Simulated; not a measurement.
# CH₆BNSi: a spread of methods and bases

How do the results and run time of CH₆BNSi respond when the settings are drawn wide?

The runs use an electronic-structure code, Gaussian basis; the settings change from run to run.

## 1. The relaxed structure

The geometry comes from an earlier relaxation with PBE0-D4 in a triple-zeta def2 set; it is a stationary point, not always the lowest conformer.

10 atoms, charge 0, spin multiplicity 1.

Atoms are counted from 1 here; the program's logs count them from 0.

Bond lengths: N1–C2 1.482 Å, N1–B3 1.574 Å, N1–H5 1.014 Å, N1–H6 1.012 Å, C2–B3 1.599 Å, C2–Si4 1.854 Å, C2–H7 1.082 Å, B3–Si4 1.943 Å, B3–H8 1.190 Å, Si4–H9 1.494 Å, Si4–H10 1.481 Å. Angles: C2–N1–B3 63.0°, C2–N1–H5 119.1°, C2–N1–H6 114.9°, B3–N1–H5 125.5°, B3–N1–H6 115.0°, H5–N1–H6 111.4°, N1–C2–B3 61.3°, N1–C2–Si4 101.2°, N1–C2–H7 117.2°, B3–C2–Si4 68.0°, B3–C2–H7 136.7°, Si4–C2–H7 140.9°, N1–B3–C2 55.7°, N1–B3–Si4 94.2°, N1–B3–H8 120.1°, C2–B3–Si4 62.2°, C2–B3–H8 134.8°, Si4–B3–H8 145.6° and more.

## 2. B3LYP5/pcseg-2

in.yaml reads:

```yaml
crystal:
  periodic: [false, false, false]
  atoms:
    - {symbol: N, position_ang: [-0.511979, 1.055925, 0.316640]}
    - {symbol: C, position_ang: [0.721804, 0.234667, 0.307348]}
    - {symbol: B, position_ang: [-0.676502, -0.483333, 0.600745]}
    - {symbol: Si, position_ang: [0.304906, -1.026593, -0.985577]}
    - {symbol: H, position_ang: [-0.794336, 1.530687, -0.533309]}
    - {symbol: H, position_ang: [-0.619176, 1.654194, 1.126075]}
    - {symbol: H, position_ang: [1.559375, 0.594998, 0.889460]}
    - {symbol: H, position_ang: [-1.238632, -0.853061, 1.581760]}
    - {symbol: H, position_ang: [0.137837, -0.554546, -2.393364]}
    - {symbol: H, position_ang: [1.199802, -2.204139, -0.906879]}
basis:
  gaussian: {orbitals: pcseg-2}
hamiltonian: {xc: {name: B3LYP5}}
```

Run with:

```console
> dft run in.yaml --threads 2 --pin off --events-out ev --progress --plain --max-ram 4352MiB
```

Standard output:

```text
Functional definition: B3LYP5
  name "B3LYP5"
  cite "Stephens, Devlin, Chabalowski & Frisch, J. Phys. Chem. 98, 11623 (1994) doi:10.1021/j100096a001"
  cite "Becke, Phys. Rev. A 38, 3098 (1988) doi:10.1103/PhysRevA.38.3098"
  cite "Lee, Yang & Parr, Phys. Rev. B 37, 785 (1988) doi:10.1103/PhysRevB.37.785"
  cite "Vosko, Wilk & Nusair, Can. J. Phys. 58, 1200 (1980) doi:10.1139/p80-159"
  parameter a0 = 0.2
  parameter ax = 0.72
  parameter ac = 0.81
  exchange = (1 - a0 - ax)*slater_x + ax*b88_x + a0*exact_x
  correlation = (1 - ac)*vwn5_c + ac*lyp_c
1085 factors; their error is unknown
mean field evaluation 1: about -11164.7859 eV, gradient 6.7e1 eV
mean field evaluation 2: about -11142.4789 eV, gradient 1.1e2 eV
mean field evaluation 4: about -11175.5010 eV, gradient 3.7e0 eV
mean field evaluation 8: about -11175.5429 eV, gradient 8.4e-2 eV
mean field evaluation 16: about -11175.5364 eV, gradient 4.7e-5 eV
mean field -11175.53637506 eV, -410.6933867328 hartree, gradient 4.7e-5 eV, S^2 0.000000; 0 other end points of the search recorded, 0 dependent functions left out
reference -11175.53667430 eV, -410.6933977296 hartree; 19, 19 occupied and 189, 189 virtual orbitals, 1085 factors
Total energy: -11175.53667430 eV, -410.6933977296 hartree
```

Wall time 2.5 s (2 threads of AMD EPYC 7B13, shared host); peak memory 0.34 GiB.

## 3. B3LYP/def2-SVPD

in.yaml: that of step 2 with these lines changed.

```diff
@@ -14,3 +14,3 @@
 basis:
-  gaussian: {orbitals: pcseg-2}
-hamiltonian: {xc: {name: B3LYP5}}
+  gaussian: {orbitals: def2-SVPD}
+hamiltonian: {xc: {name: B3LYP}}
```

Launched as before.

Standard output:

```text
Functional definition: B3LYP
  name "B3LYP"
  cite "Stephens, Devlin, Chabalowski & Frisch, J. Phys. Chem. 98, 11623 (1994) doi:10.1021/j100096a001"
  cite "Becke, Phys. Rev. A 38, 3098 (1988) doi:10.1103/PhysRevA.38.3098"
  cite "Lee, Yang & Parr, Phys. Rev. B 37, 785 (1988) doi:10.1103/PhysRevB.37.785"
  cite "Vosko, Wilk & Nusair, Can. J. Phys. 58, 1200 (1980) doi:10.1139/p80-159"
  parameter a0 = 0.2
  parameter ax = 0.72
  parameter ac = 0.81
  exchange = (1 - a0 - ax)*slater_x + ax*b88_x + a0*exact_x
  correlation = (1 - ac)*vwn_rpa_c + ac*lyp_c
1124 factors; their error is unknown
mean field evaluation 1: about -11165.9757 eV, gradient 5.2e1 eV
mean field evaluation 2: about -11154.3406 eV, gradient 8.4e1 eV
mean field evaluation 4: about -11172.9015 eV, gradient 2.6e0 eV
mean field evaluation 8: about -11172.9216 eV, gradient 3.4e-2 eV
mean field evaluation 16: about -11172.9526 eV, gradient 2.9e-5 eV
mean field -11172.95259895 eV, -410.5984347121 hartree, gradient 2.9e-5 eV, S^2 0.000000; 0 other end points of the search recorded, 0 dependent functions left out
reference -11172.95286619 eV, -410.5984445330 hartree; 19, 19 occupied and 113, 113 virtual orbitals, 1124 factors
Total energy: -11172.95286619 eV, -410.5984445330 hartree
```

Run time: 1.9 s. Hardware: 2 threads of AMD EPYC 7B13, shared host.

## 4. B2PLYP/x2c-TZVPPall

This run has multiplicity 3.

in.yaml: that of step 3 with these lines changed.

```diff
@@ -14,3 +14,5 @@
 basis:
-  gaussian: {orbitals: def2-SVPD}
-hamiltonian: {xc: {name: B3LYP}}
+  gaussian: {orbitals: x2c-TZVPPall}
+magnetization: {spin_polarized: true, initial_magnetization: 2}
+hamiltonian: {xc: {name: B2PLYP}}
+output: {forces: true}
```

The command is unchanged.

Standard output:

```text
Functional definition: B2PLYP
  name "B2PLYP"
  cite "Grimme, J. Chem. Phys. 124, 034108 (2006) doi:10.1063/1.2148954"
  cite "Becke, Phys. Rev. A 38, 3098 (1988) doi:10.1103/PhysRevA.38.3098"
  cite "Lee, Yang & Parr, Phys. Rev. B 37, 785 (1988) doi:10.1103/PhysRevB.37.785"
  parameter a = 0.53
  parameter c = 0.27
  exchange = (1 - a)*b88_x + a*exact_x
  correlation = (1 - c)*lyp_c + c*(mp2_os + mp2_ss)
1270 factors; integrals over basis functions are off by at most 8.6e-4 eV
mean field evaluation 1: about -11172.0388 eV, gradient 3.8e1 eV
mean field evaluation 2: about -11172.2043 eV, gradient 3.8e1 eV
mean field evaluation 4: about -11179.1271 eV, gradient 3.3e0 eV
mean field evaluation 8: about -11179.3088 eV, gradient 7.9e-1 eV
mean field evaluation 16: about -11179.3349 eV, gradient 4.8e-1 eV
mean field evaluation 32: about -11179.7256 eV, gradient 1.9e0 eV
mean field -11179.75787760 eV, -410.8485240899 hartree, gradient 2.2e-6 eV, S^2 2.007790; 6 other end points of the search recorded, 0 dependent functions left out
8 core orbitals not correlated: weight in the atoms' cores, before any rotation towards them, 1.000 or more for the frozen orbitals, at most 0.000 for the correlated occupied ones
reference -11179.75805670 eV, -410.8485306715 hartree; 12, 10 occupied and 199, 201 virtual orbitals, 1270 factors
second order -19.78074527 eV of doubles, -0.00000000 eV of singles
the calculation of the forces begins
Total energy: -11185.09885792 eV, -411.0448014964 hartree
Relativity: scalar
Atom 0 at    -0.511979     1.055925     0.316640 Å, force    -0.202451     0.682556     0.696057 eV/Å
Atom 1 at     0.721804     0.234667     0.307348 Å, force    -0.740618    -0.016706    -0.814228 eV/Å
Atom 2 at    -0.676502    -0.483333     0.600745 Å, force    -1.429231     2.320278     3.467637 eV/Å
Atom 3 at     0.304906    -1.026593    -0.985577 Å, force     1.877837    -3.125272    -3.797476 eV/Å
Atom 4 at    -0.794336     1.530687    -0.533309 Å, force     0.018143    -0.101318    -0.047243 eV/Å
Atom 5 at    -0.619176     1.654194     1.126075 Å, force     0.061762     0.166393     0.029496 eV/Å
Atom 6 at     1.559375     0.594998     0.889460 Å, force     0.015213    -0.578218     0.278804 eV/Å
Atom 7 at    -1.238632    -0.853061     1.581760 Å, force    -0.123911    -0.239817    -0.354613 eV/Å
Atom 8 at     0.137837    -0.554546    -2.393364 Å, force    -0.216515     0.423213     0.349896 eV/Å
Atom 9 at     1.199802    -2.204139    -0.906879 Å, force     0.739771     0.468891     0.191670 eV/Å
Dipole moment:    -0.220874     0.945417     0.470207 e Å
```

Run time: 38 s. Hardware: 2 threads of AMD EPYC 7B13, shared host; peak memory 1.1 GiB.

Largest force 5.264 eV/Å, dipole 5.18 D, ⟨S²⟩ 2.008.

## 5. r2SCANh/ANO-RCC-VTZP

Options: multiplicity 3, D3(BJ) with three-body dispersion.

in.yaml: that of step 4 with these lines changed.

```diff
@@ -14,5 +14,4 @@
 basis:
-  gaussian: {orbitals: x2c-TZVPPall}
+  gaussian: {orbitals: ANO-RCC-VTZP}
 magnetization: {spin_polarized: true, initial_magnetization: 2}
-hamiltonian: {xc: {name: B2PLYP}}
-output: {forces: true}
+hamiltonian: {xc: {name: r2SCANh}, dispersion: d3bjatm}
```

Launched as before.

Standard output:

```text
Functional definition: r2SCANh
  name "r2SCANh"
  cite "Bursch, Neugebauer, Ehlert & Grimme, J. Chem. Phys. 156, 134105 (2022) doi:10.1063/5.0086040"
  cite "Furness, Kaplan, Ning, Perdew & Sun, J. Phys. Chem. Lett. 11, 8208 (2020) doi:10.1021/acs.jpclett.0c02405"
  cite "Furness, Kaplan, Ning, Perdew & Sun, J. Phys. Chem. Lett. 11, 9248 (2020) doi:10.1021/acs.jpclett.0c03077"
  parent r2scan
  parameter a = 0.1
  parameter k0 = 0.174
  parameter k1 = 0.065
  parameter a1 = 4.9479
  exchange = (1 - a)*r2scan_x(k0 = k0, k1 = k1, a1 = a1) + a*exact_x
  correlation = r2scan_c
1407 factors; their error is unknown
mean field evaluation 1: about -11177.2464 eV, gradient 4.9e1 eV
mean field evaluation 2: about -11138.4359 eV, gradient 9.4e1 eV
mean field evaluation 4: about -11186.5802 eV, gradient 1.9e1 eV
mean field evaluation 8: about -11189.2641 eV, gradient 3.8e-1 eV
mean field evaluation 16: about -11189.2738 eV, gradient 3.2e-2 eV
mean field evaluation 32: about -11189.2738 eV, gradient 2.3e-5 eV
mean field -11189.27378886 eV, -411.1982273785 hartree, gradient 1.5e-5 eV, S^2 2.010956; 8 other end points of the search recorded, 0 dependent functions left out
reference -11189.27382797 eV, -411.1982288156 hartree; 20, 18 occupied and 188, 190 virtual orbitals, 1407 factors
Total energy: -11189.33019806 eV, -411.2003003785 hartree
Relativity: scalar
```

It took 36 s on 2 threads of AMD EPYC 7B13, shared host; peak memory 0.87 GiB.

⟨S²⟩ 2.011.

## 6. RPBE/def2-mTZVP

Options: coordinates scaled by 0.96, the search for lower states set to full.

in.yaml reads:

```yaml
crystal:
  periodic: [false, false, false]
  atoms:
    - {symbol: N, position_ang: [-0.491500, 1.013688, 0.303974]}
    - {symbol: C, position_ang: [0.692932, 0.225280, 0.295055]}
    - {symbol: B, position_ang: [-0.649442, -0.463999, 0.576715]}
    - {symbol: Si, position_ang: [0.292709, -0.985530, -0.946154]}
    - {symbol: H, position_ang: [-0.762563, 1.469459, -0.511977]}
    - {symbol: H, position_ang: [-0.594409, 1.588026, 1.081032]}
    - {symbol: H, position_ang: [1.497000, 0.571198, 0.853882]}
    - {symbol: H, position_ang: [-1.189087, -0.818939, 1.518490]}
    - {symbol: H, position_ang: [0.132324, -0.532364, -2.297629]}
    - {symbol: H, position_ang: [1.151810, -2.115973, -0.870603]}
basis:
  gaussian: {orbitals: def2-mTZVP}
hamiltonian: {xc: {name: RPBE}}
scf: {lower_state_search: full}
output: {forces: true}
```

Same command.

Standard output:

```text
Functional definition: RPBE
  name "RPBE"
  cite "Hammer, Hansen & Nørskov, Phys. Rev. B 59, 7413 (1999) doi:10.1103/PhysRevB.59.7413"
  cite "Perdew, Burke & Ernzerhof, Phys. Rev. Lett. 77, 3865 (1996) doi:10.1103/PhysRevLett.77.3865"
  parameter kappa = 0.804
  parameter beta = 0.06672455060314922
  exchange = rpbe_x(kappa = kappa, mu = beta*pi^2/3)
  correlation = pbe_c(beta = beta)
974 factors; their error is unknown
mean field evaluation 1: about -11163.1536 eV, gradient 7.5e1 eV
mean field evaluation 2: about -11117.7806 eV, gradient 1.5e2 eV
mean field evaluation 4: about -11176.5022 eV, gradient 7.0e0 eV
mean field evaluation 8: about -11176.6757 eV, gradient 1.7e-1 eV
mean field evaluation 16: about -11176.6487 eV, gradient 2.3e-4 eV
mean field -11176.64872495 eV, -410.7342648373 hartree, gradient 5.3e-5 eV, S^2 0.000000; 0 other end points of the search recorded, 0 dependent functions left out
the calculation of the forces begins
reference -11176.64876838 eV, -410.7342664334 hartree; 19, 19 occupied and 78, 78 virtual orbitals, 974 factors
Total energy: -11176.64876838 eV, -410.7342664334 hartree
Atom 0 at    -0.491500     1.013688     0.303974 Å, force    -0.708795     0.273160    -0.003582 eV/Å
Atom 1 at     0.692932     0.225280     0.295055 Å, force     1.956694     0.186681    -0.008166 eV/Å
Atom 2 at    -0.649442    -0.463999     0.576715 Å, force    -1.626654    -1.291710     0.579073 eV/Å
Atom 3 at     0.292709    -0.985530    -0.946154 Å, force    -0.175461    -1.406078    -1.469309 eV/Å
Atom 4 at    -0.762563     1.469459    -0.511977 Å, force    -0.806047     1.297491    -2.132329 eV/Å
Atom 5 at    -0.594409     1.588026     1.081032 Å, force    -0.362468     1.641430     2.045733 eV/Å
Atom 6 at     1.497000     0.571198     0.853882 Å, force     1.671909     0.576960     1.100360 eV/Å
Atom 7 at    -1.189087    -0.818939     1.518490 Å, force    -0.672440    -0.513042     1.234901 eV/Å
Atom 8 at     0.132324    -0.532364    -2.297629 Å, force    -0.182738     0.465184    -1.393382 eV/Å
Atom 9 at     1.151810    -2.115973    -0.870603 Å, force     0.906001    -1.230076     0.046701 eV/Å
Dipole moment:    -0.035140     0.729566     0.098163 e Å
```

It took 1.3 s on 2 threads of AMD EPYC 7B13, shared host.

Largest force 2.648 eV/Å, dipole 3.54 D.

## 7. wB97X-V/def2-SVP

Options: charge +1, multiplicity 2, density fitting with cc-pVTZ-jkfit, the search for lower states set to light.

in.yaml reads:

```yaml
crystal:
  periodic: [false, false, false]
  atoms:
    - {symbol: N, position_ang: [-0.511979, 1.055925, 0.316640]}
    - {symbol: C, position_ang: [0.721804, 0.234667, 0.307348]}
    - {symbol: B, position_ang: [-0.676502, -0.483333, 0.600745]}
    - {symbol: Si, position_ang: [0.304906, -1.026593, -0.985577]}
    - {symbol: H, position_ang: [-0.794336, 1.530687, -0.533309]}
    - {symbol: H, position_ang: [-0.619176, 1.654194, 1.126075]}
    - {symbol: H, position_ang: [1.559375, 0.594998, 0.889460]}
    - {symbol: H, position_ang: [-1.238632, -0.853061, 1.581760]}
    - {symbol: H, position_ang: [0.137837, -0.554546, -2.393364]}
    - {symbol: H, position_ang: [1.199802, -2.204139, -0.906879]}
basis:
  gaussian: {orbitals: def2-SVP, fitting: {mean_field: cc-pVTZ-jkfit}}
total_charge: 1
magnetization: {spin_polarized: true, initial_magnetization: 1}
hamiltonian: {xc: {name: wB97X-V}}
scf: {lower_state_search: light}
output: {forces: true}
```

Same command.

Standard output:

```text
Functional definition: wB97X-V
  name "wB97X-V"
  cite "Mardirossian & Head-Gordon, Phys. Chem. Chem. Phys. 16, 9904 (2014) doi:10.1039/C3CP54374A"
  cite "Becke, J. Chem. Phys. 107, 8554 (1997) doi:10.1063/1.475007"
  cite "Vydrov & Van Voorhis, J. Chem. Phys. 133, 244103 (2010) doi:10.1063/1.3521275"
  parameter omega = 0.3/bohr
  parameter cx = 0.167
  parameter cx1 = 0.603
  parameter cx2 = 1.194
  parameter css0 = 0.556
  parameter css1 = -0.257
  parameter cos0 = 1.219
  parameter cos1 = -1.850
  parameter b = 6.0
  parameter c = 0.01
  exchange = spin_sum(e_x_unif_sr(omega)*poly(b97_u_x, 1 - cx, cx1, cx2)) + cx*exact_x_sr(omega) + exact_x_lr(omega)
  correlation = spin_sum(e_c_pw_same_spin*poly(b97_u_same, css0, css1))
      + integral(e_c_pw_opposite_spin*poly(b97_u_opposite, cos0, cos1)) + vv10(b, c)
538 factors; integrals over basis functions are off by at most 1.4e-1 eV
538 factors; integrals over basis functions are off by at most 4.1e-7 eV
mean field evaluation 1: about -11154.4548 eV, gradient 3.9e1 eV
mean field evaluation 2: about -11155.7484 eV, gradient 3.6e1 eV
mean field evaluation 4: about -11161.4592 eV, gradient 1.0e0 eV
mean field evaluation 8: about -11161.4776 eV, gradient 1.5e-1 eV
mean field evaluation 16: about -11161.4819 eV, gradient 2.2e-3 eV
mean field -11161.48189717 eV, -410.1768941969 hartree, gradient 2.5e-5 eV, S^2 0.753559; 2 other end points of the search recorded, 0 dependent functions left out
the calculation of the forces begins
reference -11161.48189558 eV, -410.1768941386 hartree; 19, 18 occupied and 71, 72 virtual orbitals, 538 factors
Total energy: -11161.48189558 eV, -410.1768941386 hartree
Atom 0 at    -0.511979     1.055925     0.316640 Å, force     0.339391    -0.874451     0.499217 eV/Å
Atom 1 at     0.721804     0.234667     0.307348 Å, force    -0.566010     0.360948    -2.323155 eV/Å
Atom 2 at    -0.676502    -0.483333     0.600745 Å, force    -1.536366     1.484565     2.671331 eV/Å
Atom 3 at     0.304906    -1.026593    -0.985577 Å, force     3.231577    -0.529561    -1.646231 eV/Å
Atom 4 at    -0.794336     1.530687    -0.533309 Å, force    -0.186900     0.210617    -0.539946 eV/Å
Atom 5 at    -0.619176     1.654194     1.126075 Å, force    -0.215788     0.360817     0.439328 eV/Å
Atom 6 at     1.559375     0.594998     0.889460 Å, force     0.419060    -0.588712     0.705257 eV/Å
Atom 7 at    -1.238632    -0.853061     1.581760 Å, force    -0.430961    -0.385263    -0.221896 eV/Å
Atom 8 at     0.137837    -0.554546    -2.393364 Å, force    -0.795969     0.027766     0.260645 eV/Å
Atom 9 at     1.199802    -2.204139    -0.906879 Å, force    -0.258035    -0.066726     0.155450 eV/Å
Dipole moment:    -0.176768     0.435925     0.028881 e Å
```

Run time: 7.5 s. Hardware: 2 threads of AMD EPYC 7B13, shared host; peak memory 0.35 GiB.

Largest force 3.665 eV/Å, ⟨S²⟩ 0.754.

## 8. BHLYP/def2-TZVP

Set apart from the defaults: atoms shaken by 0.03 Å, D3(BJ) dispersion.

in.yaml reads:

```yaml
crystal:
  periodic: [false, false, false]
  atoms:
    - {symbol: N, position_ang: [-0.505083, 1.071860, 0.291551]}
    - {symbol: C, position_ang: [0.730282, 0.224304, 0.280273]}
    - {symbol: B, position_ang: [-0.700899, -0.513824, 0.613545]}
    - {symbol: Si, position_ang: [0.277481, -1.008843, -0.999164]}
    - {symbol: H, position_ang: [-0.803737, 1.519861, -0.531476]}
    - {symbol: H, position_ang: [-0.648829, 1.720130, 1.141451]}
    - {symbol: H, position_ang: [1.574620, 0.565991, 0.899342]}
    - {symbol: H, position_ang: [-1.232939, -0.920225, 1.594560]}
    - {symbol: H, position_ang: [0.091232, -0.581888, -2.410035]}
    - {symbol: H, position_ang: [1.189187, -2.211467, -0.902875]}
basis:
  gaussian: {orbitals: def2-TZVP}
hamiltonian: {xc: {name: BHLYP}, dispersion: d3bj}
output: {forces: true}
```

The command is unchanged.

Standard output:

```text
Functional definition: BHLYP
  name "BHLYP"
  cite "Becke, J. Chem. Phys. 98, 1372 (1993) doi:10.1063/1.464304"
  cite "Becke, Phys. Rev. A 38, 3098 (1988) doi:10.1103/PhysRevA.38.3098"
  cite "Lee, Yang & Parr, Phys. Rev. B 37, 785 (1988) doi:10.1103/PhysRevB.37.785"
  parameter a = 0.5
  exchange = (1 - a)*b88_x + a*exact_x
  correlation = lyp_c
1141 factors; their error is unknown
mean field evaluation 1: about -11170.2603 eV, gradient 4.9e1 eV
mean field evaluation 2: about -11168.8440 eV, gradient 5.4e1 eV
mean field evaluation 4: about -11175.9667 eV, gradient 1.8e0 eV
mean field evaluation 8: about -11175.9752 eV, gradient 3.2e-2 eV
mean field evaluation 16: about -11176.0550 eV, gradient 7.4e-5 eV
mean field -11176.05498615 eV, -410.7124453388 hartree, gradient 3.2e-5 eV, S^2 0.000000; 0 other end points of the search recorded, 0 dependent functions left out
the calculation of the forces begins
reference -11176.05516555 eV, -410.7124519317 hartree; 19, 19 occupied and 147, 147 virtual orbitals, 1141 factors
Total energy: -11176.34139558 eV, -410.7229706912 hartree
Atom 0 at    -0.505083     1.071860     0.291551 Å, force    -0.187787     0.304741     3.412040 eV/Å
Atom 1 at     0.730282     0.224304     0.280273 Å, force    -0.304185     0.350707     0.870125 eV/Å
Atom 2 at    -0.700899    -0.513824     0.613545 Å, force     0.853232     0.788930    -0.641116 eV/Å
Atom 3 at     0.277481    -1.008843    -0.999164 Å, force     0.401399    -0.819551     0.189251 eV/Å
Atom 4 at    -0.803737     1.519861    -0.531476 Å, force    -0.201207     0.437331    -0.855380 eV/Å
Atom 5 at    -0.648829     1.720130     1.141451 Å, force     0.531479    -1.690025    -2.129720 eV/Å
Atom 6 at     1.574620     0.565991     0.899342 Å, force    -0.739066    -0.231831    -0.647344 eV/Å
Atom 7 at    -1.232939    -0.920225     1.594560 Å, force     0.091164     0.289366    -0.184204 eV/Å
Atom 8 at     0.091232    -0.581888    -2.410035 Å, force     0.028581    -0.000732     0.126942 eV/Å
Atom 9 at     1.189187    -2.211467    -0.902875 Å, force    -0.473611     0.571063    -0.140595 eV/Å
Dipole moment:    -0.073194     0.679469     0.081640 e Å
```

Wall time 2.9 s (2 threads of AMD EPYC 7B13, shared host); peak memory 0.37 GiB.

Largest force 3.431 eV/Å, dipole 3.31 D.

(Continued in part 2 of 2.)
